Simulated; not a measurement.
Molecular dynamics of Sr2Li3Ta4O14

Input file:

```yaml
crystal:
  lattice:
    - [3.9407, 0.0, 0.0]
    - [0.0, 3.9407, 0.0]
    - [0.0, 0.0, 18.059364]
  atoms:
    - { symbol: Li, position: [0.5, 0.0, 0.25] }
    - { symbol: Sr, position: [0.0, 0.0, 0.0] }
    - { symbol: Ta, position: [0.0, 0.0, 0.6160653] }
    - { symbol: Ta, position: [0.0, 0.0, 0.3839347] }
    - { symbol: O, position: [0.0, 0.0, 0.5] }
    - { symbol: O, position: [0.5, 0.0, 0.1053198] }
    - { symbol: O, position: [0.0, 0.5, 0.1053198] }
    - { symbol: O, position: [0.0, 0.5, 0.3946802] }
    - { symbol: O, position: [0.5, 0.0, 0.3946802] }
    - { symbol: O, position: [0.0, 0.0, 0.2804078] }
    - { symbol: O, position: [0.0, 0.0, 0.7195922] }
    - { symbol: Li, position: [0.5, 0.0, 0.75] }
    - { symbol: Li, position: [0.0, 0.5, 0.75] }
    - { symbol: Sr, position: [0.5, 0.5, 0.5] }
    - { symbol: Ta, position: [0.5, 0.5, 0.1160653] }
    - { symbol: Ta, position: [0.5, 0.5, 0.8839347] }
    - { symbol: O, position: [0.5, 0.5, 0.0] }
    - { symbol: O, position: [0.0, 0.5, 0.6053198] }
    - { symbol: O, position: [0.5, 0.0, 0.6053198] }
    - { symbol: O, position: [0.5, 0.0, 0.8946802] }
    - { symbol: O, position: [0.0, 0.5, 0.8946802] }
    - { symbol: O, position: [0.5, 0.5, 0.7804078] }
    - { symbol: O, position: [0.5, 0.5, 0.2195922] }
basis:
  ecutwfc: 420.0
kpoints:
  mp_grid: { grid: [2, 2, 1] }
hamiltonian:
  xc: pbe
scf:
  occupations: { method: fermi_dirac, width: 0.05 }
  lower_state_search: "off"
md:
  timestep: 1
  n_steps: 150
  ensemble: nve
  temperature: 3000.0
  initial_velocities: maxwell_boltzmann
  seed: 150449
```

Run as:

```bash
$ dft run input.yaml --threads 1 --pin off --max-ram 3072MiB --backend cpu --events-out ev --progress --plain --runs-dir out
```

It starts from an unrelaxed structure (largest force component 3.20 eV/Å).

Output, in part (step lines):

```
md step     0: t =     0.00 fs  T =  3000.0 K  F+E_penalty+E_count = -55401.87284540 eV  E_kin = 8.531160 eV  conserved = -55393.34168547 eV  (18 SCF iters)
md step     1: t =     1.00 fs  T =  2992.5 K  F+E_penalty+E_count = -55401.85167568 eV  E_kin = 8.509835 eV  conserved = -55393.34184117 eV  (13 SCF iters)
md step     2: t =     2.00 fs  T =  2958.4 K  F+E_penalty+E_count = -55401.75488902 eV  E_kin = 8.412940 eV  conserved = -55393.34194939 eV  (12 SCF iters)
md step     3: t =     3.00 fs  T =  2897.9 K  F+E_penalty+E_count = -55401.58284613 eV  E_kin = 8.240930 eV  conserved = -55393.34191611 eV  (12 SCF iters)
md step     4: t =     4.00 fs  T =  2812.2 K  F+E_penalty+E_count = -55401.33877539 eV  E_kin = 7.997106 eV  conserved = -55393.34166979 eV  (13 SCF iters)
md step     5: t =     5.00 fs  T =  2703.7 K  F+E_penalty+E_count = -55401.02976335 eV  E_kin = 7.688626 eV  conserved = -55393.34113692 eV  (9 SCF iters)
md step     6: t =     6.00 fs  T =  2576.7 K  F+E_penalty+E_count = -55400.66762586 eV  E_kin = 7.327356 eV  conserved = -55393.34026939 eV  (7 SCF iters)
md step     7: t =     7.00 fs  T =  2437.0 K  F+E_penalty+E_count = -55400.26935792 eV  E_kin = 6.930271 eV  conserved = -55393.33908645 eV  (8 SCF iters)
[... lines left out ...]
md step   150: t =   150.00 fs  T =  1528.1 K  F+E_penalty+E_count = -55397.68080438 eV  E_kin = 4.345496 eV  conserved = -55393.33530875 eV  (13 SCF iters)
```

The steps, from the saved trajectory:

```json
{"time (fs)": "0.0", "T (K)": "3000", "potential energy less start (eV)": "0.000", "conserved less start (meV/atom)": "0.00"}
{"time (fs)": "5.0", "T (K)": "2704", "potential energy less start (eV)": "0.843", "conserved less start (meV/atom)": "0.02"}
{"time (fs)": "10.0", "T (K)": "2023", "potential energy less start (eV)": "2.785", "conserved less start (meV/atom)": "0.30"}
{"time (fs)": "15.0", "T (K)": "1762", "potential energy less start (eV)": "3.526", "conserved less start (meV/atom)": "0.27"}
{"time (fs)": "20.0", "T (K)": "1879", "potential energy less start (eV)": "3.188", "conserved less start (meV/atom)": "0.02"}
{"time (fs)": "25.0", "T (K)": "1704", "potential energy less start (eV)": "3.687", "conserved less start (meV/atom)": "0.11"}
{"time (fs)": "30.0", "T (K)": "1319", "potential energy less start (eV)": "4.783", "conserved less start (meV/atom)": "0.16"}
{"time (fs)": "35.0", "T (K)": "988", "potential energy less start (eV)": "5.730", "conserved less start (meV/atom)": "0.31"}
{"time (fs)": "40.0", "T (K)": "1210", "potential energy less start (eV)": "5.098", "conserved less start (meV/atom)": "0.34"}
{"time (fs)": "45.0", "T (K)": "1975", "potential energy less start (eV)": "2.915", "conserved less start (meV/atom)": "0.02"}
{"time (fs)": "50.0", "T (K)": "2440", "potential energy less start (eV)": "1.592", "conserved less start (meV/atom)": "0.02"}
{"time (fs)": "55.0", "T (K)": "2398", "potential energy less start (eV)": "1.712", "conserved less start (meV/atom)": "0.07"}
{"time (fs)": "60.0", "T (K)": "2014", "potential energy less start (eV)": "2.808", "conserved less start (meV/atom)": "0.21"}
{"time (fs)": "65.0", "T (K)": "1768", "potential energy less start (eV)": "3.511", "conserved less start (meV/atom)": "0.32"}
{"time (fs)": "70.0", "T (K)": "1933", "potential energy less start (eV)": "3.037", "conserved less start (meV/atom)": "0.14"}
{"time (fs)": "75.0", "T (K)": "2055", "potential energy less start (eV)": "2.688", "conserved less start (meV/atom)": "0.07"}
{"time (fs)": "80.0", "T (K)": "1867", "potential energy less start (eV)": "3.226", "conserved less start (meV/atom)": "0.12"}
{"time (fs)": "85.0", "T (K)": "1503", "potential energy less start (eV)": "4.263", "conserved less start (meV/atom)": "0.21"}
{"time (fs)": "90.0", "T (K)": "1298", "potential energy less start (eV)": "4.845", "conserved less start (meV/atom)": "0.27"}
{"time (fs)": "95.0", "T (K)": "1396", "potential energy less start (eV)": "4.565", "conserved less start (meV/atom)": "0.13"}
{"time (fs)": "100.0", "T (K)": "1480", "potential energy less start (eV)": "4.327", "conserved less start (meV/atom)": "0.17"}
{"time (fs)": "105.0", "T (K)": "1555", "potential energy less start (eV)": "4.114", "conserved less start (meV/atom)": "0.18"}
{"time (fs)": "110.0", "T (K)": "1624", "potential energy less start (eV)": "3.916", "conserved less start (meV/atom)": "0.15"}
{"time (fs)": "115.0", "T (K)": "1634", "potential energy less start (eV)": "3.890", "conserved less start (meV/atom)": "0.21"}
{"time (fs)": "120.0", "T (K)": "1721", "potential energy less start (eV)": "3.642", "conserved less start (meV/atom)": "0.20"}
{"time (fs)": "125.0", "T (K)": "1865", "potential energy less start (eV)": "3.231", "conserved less start (meV/atom)": "0.16"}
{"time (fs)": "130.0", "T (K)": "1993", "potential energy less start (eV)": "2.868", "conserved less start (meV/atom)": "0.22"}
{"time (fs)": "135.0", "T (K)": "2181", "potential energy less start (eV)": "2.332", "conserved less start (meV/atom)": "0.11"}
{"time (fs)": "140.0", "T (K)": "2140", "potential energy less start (eV)": "2.447", "conserved less start (meV/atom)": "0.04"}
{"time (fs)": "145.0", "T (K)": "1752", "potential energy less start (eV)": "3.553", "conserved less start (meV/atom)": "0.23"}
{"time (fs)": "150.0", "T (K)": "1528", "potential energy less start (eV)": "4.192", "conserved less start (meV/atom)": "0.28"}
```

All steps were run. The conserved energy stayed within 0.4 meV per atom of its start (net change 0.28 meV per atom), so the integration is sound. Over the second half the temperature averaged 0.57 of the 3000 K drawn at the start: a run that starts near a minimum puts about half its kinetic energy into the potential. A run of 0.15 ps of so small a system gives no equilibrium averages. Limits of this set-up: coarse k mesh, odd electron count without spin.

Mean squared displacements from the first frame to the last, about the centre of mass: Li 0.40 Å², Sr 0.11 Å², Ta 0.17 Å², O 0.10 Å².

Last frame:

```xyz
23
Lattice="3.9407 0.0000 0.0000 0.0000 3.9407 0.0000 0.0000 0.0000 18.0594" Properties=species:S:1:pos:R:3
Li 2.345 0.033 4.534
Sr -0.220 0.042 0.253
Ta 0.096 0.025 10.954
Ta 0.381 -0.071 6.675
O -0.118 -0.092 8.920
O 2.243 -0.081 2.090
O 0.196 1.919 1.976
O -0.040 1.937 7.161
O 2.154 -0.150 6.947
O 0.058 -0.146 4.825
O -0.258 -0.036 12.855
Li 1.729 0.241 13.823
Li -0.418 2.132 12.725
Sr 2.263 2.030 8.889
Ta 1.935 2.159 2.493
Ta 1.484 1.881 15.995
O 1.930 1.929 0.053
O 0.076 1.941 10.891
O 2.004 -0.060 11.004
O 1.740 -0.285 15.871
O -0.480 1.805 16.204
O 1.968 1.794 14.135
O 2.550 1.968 4.096
```

The run took 11 min on 1 thread of Intel(R) Xeon(R) Platinum 8488C (Sapphire Rapids), with other jobs on the host, peak memory 0.71 GiB.
